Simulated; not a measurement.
# CaZn(100) (Pmma bulk, slab 10 Å thick): relaxation and tunnelling images

The task: relax CaZn(100) (Pmma bulk, slab 10 Å thick) and compute the vacuum tail of its states by energy, as an STM tip samples it.

Program: an electronic-structure code. Level of theory: DFT PBE, scalar-relativistic, plane waves, PAW. These are calculated values, not measurements.

## (1) The system as given

The structure is orthorhombic, space group Pmm2 (No. 25). Conventional cell: a = 3.673 Å, b = 27.453 Å, c = 5.239 Å, α = 90.00°, β = 90.00°, γ = 90.00°. Ca (site symmetry m) is surrounded by 6 Zn at 3.17 to 3.23 Å. Zn (site symmetry m) has 6 Ca at 3.17 to 3.23 Å and 4 Zn at 3.62 to 3.79 Å as nearest neighbours. Ca (site symmetry m) is surrounded by 8 Zn at 3.17 to 3.23 Å. Zn (site symmetry m) is surrounded by 8 Ca at 3.17 to 3.23 Å and 6 Zn at 3.62 to 3.79 Å. Around Ca (site symmetry mm2) lie 8 Zn at 3.17 to 3.23 Å. Zn (site symmetry mm2) has 8 Ca at 3.17 to 3.23 Å and 6 Zn at 3.62 to 3.79 Å as nearest neighbours.

As a file:

```xyz
10
Lattice="3.6728 0.0000 0.0000 0.0000 5.2392 0.0000 0.0000 0.0000 27.4525" Properties=species:S:1:pos:R:3 pbc="T T T"
Ca    0.0000    3.9555    8.5000
Zn    1.8364    1.3699    8.5000
Ca    0.0000    1.2837   11.1131
Zn    1.8364    3.8694   11.1131
Ca    0.0000    3.9555   13.7263
Zn    1.8364    1.3699   13.7263
Ca    0.0000    1.2837   16.3394
Zn    1.8364    3.8694   16.3394
Ca    0.0000    3.9555   18.9525
Zn    1.8364    1.3699   18.9525
```

Slab cut from the bulk at the bulk's listed lattice constants, lower half held.

## (2) Relaxing the atoms

input.yaml reads:

```yaml
crystal:
  lattice:
    - [3.672818, 0.0, 0.0]
    - [0.0, 5.23922, 0.0]
    - [0.0, 0.0, 27.4525178873]
  atoms:
    - { symbol: Ca, position: [0.0, 0.754976, 0.3096255154] }
    - { symbol: Zn, position: [0.5, 0.261463, 0.3096255154] }
    - { symbol: Ca, position: [0.0, 0.245024, 0.4048127525] }
    - { symbol: Zn, position: [0.5, 0.738537, 0.4048127525] }
    - { symbol: Ca, position: [0.0, 0.754976, 0.5] }
    - { symbol: Zn, position: [0.5, 0.261463, 0.5] }
    - { symbol: Ca, position: [0.0, 0.245024, 0.5951872475] }
    - { symbol: Zn, position: [0.5, 0.738537, 0.5951872475] }
    - { symbol: Ca, position: [0.0, 0.754976, 0.6903744846] }
    - { symbol: Zn, position: [0.5, 0.261463, 0.6903744846] }
basis:
  ecutwfc: 420
  fft_grid_basis: typed
kpoints:
  mp_grid: { grid: [7, 5, 1] }
hamiltonian:
  xc: pbe
scf:
  occupations: { method: gaussian, width: 0.1 }
output:
  forces: true
  eigenvalues: true
efield:
  axis: 3
  dipole_correction: true
  ramp_width: 0.04
relax:
  adjacent_minimum: "off"
  f_tol: 0.04
  max_steps: 40
  constraints: [{ sites: [0, 1, 2, 3] }]
```

The run is started by

```
dft run input.yaml --threads 2 --pin off --max-ram 4423MiB --backend cpu --events-out ev --progress --plain --runs-dir out
```

Log:

```text
Warning: RAYON_NUM_THREADS=2 ignored (pool sized by the plan → 2); use --threads N
Engine: dft, aarch64-unknown-linux-gnu
Pseudopotentials: kind: paw
Pseudopotential: Ca, paw, valence charge 10, recommended cutoff 420 eV (normal), Ca.paw
Pseudopotential: Zn, paw, valence charge 12, recommended cutoff 420 eV (normal), Zn.paw
Functional definition: PBE
  parameter kappa = 0.804
  parameter beta = 0.06672455060314922
  exchange = pbe_x(kappa = kappa, mu = beta*pi^2/3)
  correlation = pbe_c(beta = beta)
Crystal: 10 atoms, lattice volume = 528.261 Å³
Basis set: ecut = 420 eV, 10331 PW (Γ), exchange–correlation on 50×72×384 points (8 copies of the dense FFT grid, shifted against one another)
Bands: 66, of which v1, the nominal top of the filled ones, is band 55 counted from 1 (54 counted from 0)
Symmetry: 2 space group operations
k-points: 12 of 35 (time reversal used)
Non-local potential: Ca, projectors of the file, l = 0: 3, l = 1: 2, l = 2: 2
Non-local potential: Zn, projectors of the file, l = 0: 2, l = 1: 2, l = 2: 3, l = 3: 1
PAW form: soft (Blöchl's): semilocal exchange-correlation on the pseudo side does not see the compensation charge
PAW one-centre angular grid: Ca, 110 points (default); XC on 64 Gauss nodes
PAW one-centre angular grid: Zn, 590 points (default); XC on 64 Gauss nodes
Initial density: superposition of atomic densities (neutral atoms: chi_scale 0, normalization atom), corrected by the library's trained network
Initial wavefunctions: pseudopotential atomic-orbital guess
Functional: x = pbe(κ = 0.804, μ = 0.2195149727645171), c = pbe(β = 0.06672455060314922)
SCF iter   1: F=—  HF=-25680.208086 eV  |F-HF|=—  |Δ(HF+E_count)|=         —  Δρ=1.29e-3  dr2=8.32e-2  ethr=1.77e-3  p=0.000 e·Å  D=7.33e-14 V/Å  ΔV_dip=-0.00 eV  dr2_dipole=8.56e-8  V_vac-E_F(+/−)=3.14/3.14 eV  ⟨swp⟩=14.0  Hψ=4311  notcnv=0
efield: sawtooth ramp at fractional position 0.9800 (placed from the atoms, in the widest stretch of the axis that holds none; the zero of the levels goes with the place), width 0.0400; the density the first Hamiltonian is built on has a dipole p = 0.000 e·Å; the dipole correction subtracts the counter field D = 7.33e-14 V/Å, which shifts the + side's vacuum level by -0.00 eV against the − side's; the planar-averaged density in the ramp window peaks in size at 7.3e-6 e/Å³
preconditioner: auto → LDOS  [metal: Δε(μ)=0.005 eV  Ē_g=6.973 eV  σ=0.100 eV  W_gap=0.03  n_scr=74 (ndim 8)  ℏωp=13.5 eV  f_vac=0.476  D(μ)=8.94/eV (n_scr^D=42)  β→1.0]
SCF iter   2: F=—  HF=-25680.202551 eV  |F-HF|=—  |Δ(HF+E_count)|=   5.54e-3  Δρ=1.55e-3  dr2=9.49e-3  ethr=7.56e-5  p=0.000 e·Å  D=3.22e-6 V/Å  ΔV_dip=-0.00 eV  dr2_dipole=2.88e-8  V_vac-E_F(+/−)=3.23/3.23 eV  ⟨swp⟩=2.0  Hψ=1356  notcnv=0  defer=8
SCF iter   3: F=—  HF=-25680.201012 eV  |F-HF|=—  |Δ(HF+E_count)|=   1.54e-3  Δρ=9.87e-4  dr2=4.19e-3  ethr=8.63e-6  p=0.000 e·Å  D=1.93e-6 V/Å  ΔV_dip=-0.00 eV  dr2_dipole=1.47e-8  V_vac-E_F(+/−)=3.23/3.23 eV  ⟨swp⟩=2.0  Hψ=1172  notcnv=0  defer=8
SCF iter   4: F=—  HF=-25680.199559 eV  |F-HF|=—  |Δ(HF+E_count)|=   1.45e-3  Δρ=2.69e-4  dr2=7.85e-4  ethr=3.81e-6  p=0.000 e·Å  D=1.45e-6 V/Å  ΔV_dip=-0.00 eV  dr2_dipole=7.08e-9  V_vac-E_F(+/−)=3.24/3.24 eV  ⟨swp⟩=2.0  Hψ=1049  notcnv=0  defer=8
SCF iter   5: F=—  HF=-25680.199447 eV  |F-HF|=—  |Δ(HF+E_count)|=   1.12e-4  Δρ=6.57e-5  dr2=4.82e-5  ethr=7.14e-7  p=0.000 e·Å  D=8.06e-7 V/Å  ΔV_dip=-0.00 eV  dr2_dipole=1.35e-9  V_vac-E_F(+/−)=3.25/3.25 eV  ⟨swp⟩=2.0  Hψ=1173  notcnv=0  defer=8
SCF iter   6: F=-25680.199444 eV  HF=-25680.199446 eV  |F-HF|=1.54e-6  |Δ(HF+E_count)|=   1.07e-6  Δρ=2.05e-5  dr2=4.27e-6  ethr=3.64e-8  p=0.000 e·Å  D=2.97e-7 V/Å  ΔV_dip=-0.00 eV  dr2_dipole=3.27e-10  V_vac-E_F(+/−)=3.26/3.26 eV  ⟨swp⟩=15.0  Hψ=3750  notcnv=0
SCF 1 converged in 6 iterations: F = -25680.199444 eV  dr2 = 4.27e-6
relax step   1: F+E_penalty+E_count = -25680.19944410 eV  Δ(F+E_penalty+E_count) = +0.000e0 eV  max|allowed force component| = 1.957e-1 eV/Å  Δτ_max = 0.0000 Å  (6 SCF iters, dr2 threshold 4.00e-5 eV, accepted)
[... 14 lines left out ...]
relax step   2: F+E_penalty+E_count = -25680.21730098 eV  Δ(F+E_penalty+E_count) = -1.786e-2 eV  max|allowed force component| = 1.190e-1 eV/Å  Δτ_max = 0.1105 Å  (7 SCF iters, dr2 threshold 2.39e-6 eV, accepted)
[... 12 lines left out ...]
relax step   3: F+E_penalty+E_count = -25680.22939210 eV  Δ(F+E_penalty+E_count) = -1.209e-2 eV  max|allowed force component| = 7.531e-2 eV/Å  Δτ_max = 0.1762 Å  (9 SCF iters, accepted)
[... 9 lines left out ...]
relax step   4: F+E_penalty+E_count = -25680.23084971 eV  Δ(F+E_penalty+E_count) = -1.458e-3 eV  max|allowed force component| = 4.654e-3 eV/Å  Δτ_max = 0.0206 Å  (6 SCF iters, dr2 threshold 2.10e-6 eV, accepted)
[... 8 lines left out ...]
relax step   5: F+E_penalty+E_count = -25680.23085048 eV  Δ(F+E_penalty+E_count) = -7.716e-7 eV  max|allowed force component| = 4.521e-3 eV/Å  Δτ_max = 0.0000 Å  (4 SCF iters, accepted)
SCF converged after 4 iterations
Free energy (F): -25680.230850 eV
Harris-Foulkes:  -25680.230851 eV  (|F-HF|=9.09e-8)
Internal energy: -25680.187828 eV  (E = F + TS)
E sigma→0 (E₀):  -25680.209339 eV
Entropy (-TS):   -0.043022 eV (-4.302 meV/atom)
Fermi energy:    1.904275 eV
Dipole field:    D = 0.004545 V/Å  (p = 0.013270 e·Å, saw-weighted, corrected)
Work function:   Φ+ = 3.1249 eV   Φ− = 3.2497 eV
Levels:          The Fermi level and band energies are counted from a zero that moves with the ramp; work functions are not
--- Per-component energies (eV) ---
  E_band       = -1267.546292
  E_kinetic    = 2037.881370
  E_local      = -87581.840545  (includes V_loc(G=0)·N_el)
  E_nonlocal   = 3367.655711
  E_hartree    = 42147.527874
  E_xc         = -1368.704609
  E_vxc        = -1110.092410  (∫ρ·V_xc dr)
  E_paw        = -13412.202673  (= ΣΔE_a)
  E_vpaw       = -2276.199960  (= ΣTr[D̂ρ^β])
  E_aug_tail   = -0.001841  (compensation charges beyond the density's cutoff)
  E_efield     = 0.000030  (sawtooth field / dipole correction)
  E_vefield    = 0.017627  (∫n·V_field dr)
  E_ewald      = 29129.496854
  E_smearing   = -0.043022  (= −TS)
  E_closure    = -0.000000  (closes the sum)
  Σ components = -25680.230850   (vs F -25680.230850, Δ=0.00e0)
--- Forces (eV/Å), atoms counted from 1 ---
  atom   1  Ca     0.00000000     0.02624096     0.03449068
  atom   2  Zn     0.00000000    -0.06599886     0.21398200
  atom   3  Ca    -0.00000000    -0.02279627    -0.16894930
  atom   4  Zn    -0.00000000     0.06307987    -0.08826659
  atom   5  Ca    -0.00000000     0.00031635     0.00250636
  atom   6  Zn     0.00000000    -0.00039156     0.00132768
  atom   7  Ca     0.00000000    -0.00199828     0.00444018
  atom   8  Zn     0.00000000     0.00167429     0.00283483
  atom   9  Ca    -0.00000000     0.00006310    -0.00452071
  atom  10  Zn     0.00000000    -0.00018090     0.00212099
  max |Σ_I F_I| component: 3.39e-5 eV/Å
--- Band table (eV; the first three rows and the last of 12) ---
  k-point 0: bands = ["-39.8258", "-39.8242", "-39.2922", "-39.2455", "-39.1814", "-20.8988", "-20.8936", "-20.7988", "-20.7883", "-20.7570", "-20.7502", "-20.3506", "-20.3469", "-20.2838", "-20.2520", "-20.2376", "-20.2256", "-20.2025", "-20.1938", "-20.1435", "-5.1001", "-5.0839", "-5.0780", "-5.0772", "-5.0612", "-5.0537", "-5.0465", "-5.0374", "-5.0111", "-5.0092", "-4.9986", "-4.9968", "-4.9954", "-4.9922", "-4.9869", "-4.9758", "-4.9655", "-4.9327", "-4.9155", "-4.9142", "-4.9055", "-4.8927", "-4.8879", "-4.8797", "-4.8445", "-4.3184", "-3.8432", "-3.0090", "-2.0023", "-1.4225", "1.4633", "1.5649", "1.6526", "1.8015", "1.8843", "2.2036", "2.4037", "2.9807", "3.0648", "3.2512", "3.4039", "3.6932", "3.9537", "4.0748", "4.1797", "4.5058"]
[... 3 lines left out ...]
--- Relaxed structure (5 steps of the walk, 5 accepted, 0 SCFs on fresh bases) ---
  F+E_penalty+E_count = -25680.23085048 eV   max|allowed force component| = 4.521e-3 eV/Å
  atoms:
    - { symbol: Ca, position: [0.0, 0.7549759999999999, 0.3096255154] }
    - { symbol: Zn, position: [0.49999999999999994, 0.26146299999999995, 0.3096255154] }
    - { symbol: Ca, position: [0.0, 0.24502399999999996, 0.4048127525] }
    - { symbol: Zn, position: [0.49999999999999994, 0.7385369999999999, 0.4048127525] }
    - { symbol: Ca, position: [1.8780135019669457e-20, 0.7468988680080895, 0.5000226311021801] }
    - { symbol: Zn, position: [0.49999999999999994, 0.24856301854024876, 0.49778337340370415] }
    - { symbol: Ca, position: [-2.112576014948724e-18, 0.24627039260738073, 0.5926414764708012] }
    - { symbol: Zn, position: [0.49999999999999994, 0.745267501329889, 0.598007783199545] }
    - { symbol: Ca, position: [-7.561241793406386e-19, 0.7473311851656456, 0.6894633131123843] }
    - { symbol: Zn, position: [0.49999999999999994, 0.2478545777290959, 0.680900995344687] }
```

It took 2.5 min on 2 threads of Arm Neoverse V1, shared host; peak memory 0.93 GiB.

Step by step:

```
step  E - E(step 1) (eV/cell)  largest force component (eV/Å)
   1                   0.0000                          0.1957
   2                  -0.0179                          0.1190
   3                  -0.0299                          0.0753
   4                  -0.0314                          0.0047
   5                  -0.0314                          0.0045
```

Step 1 is the start.

A dipole layer in the vacuum cancels the field that periodic copies would set up if the slab's two faces differ.

Atoms 1, 2, 3, 4, counted from 1, stay fixed.

Read from this run: work function 3.12 eV (top face), 3.25 eV (bottom face); dipole along +c 0.013 e·Å per cell.

[end of part 1 of 2]
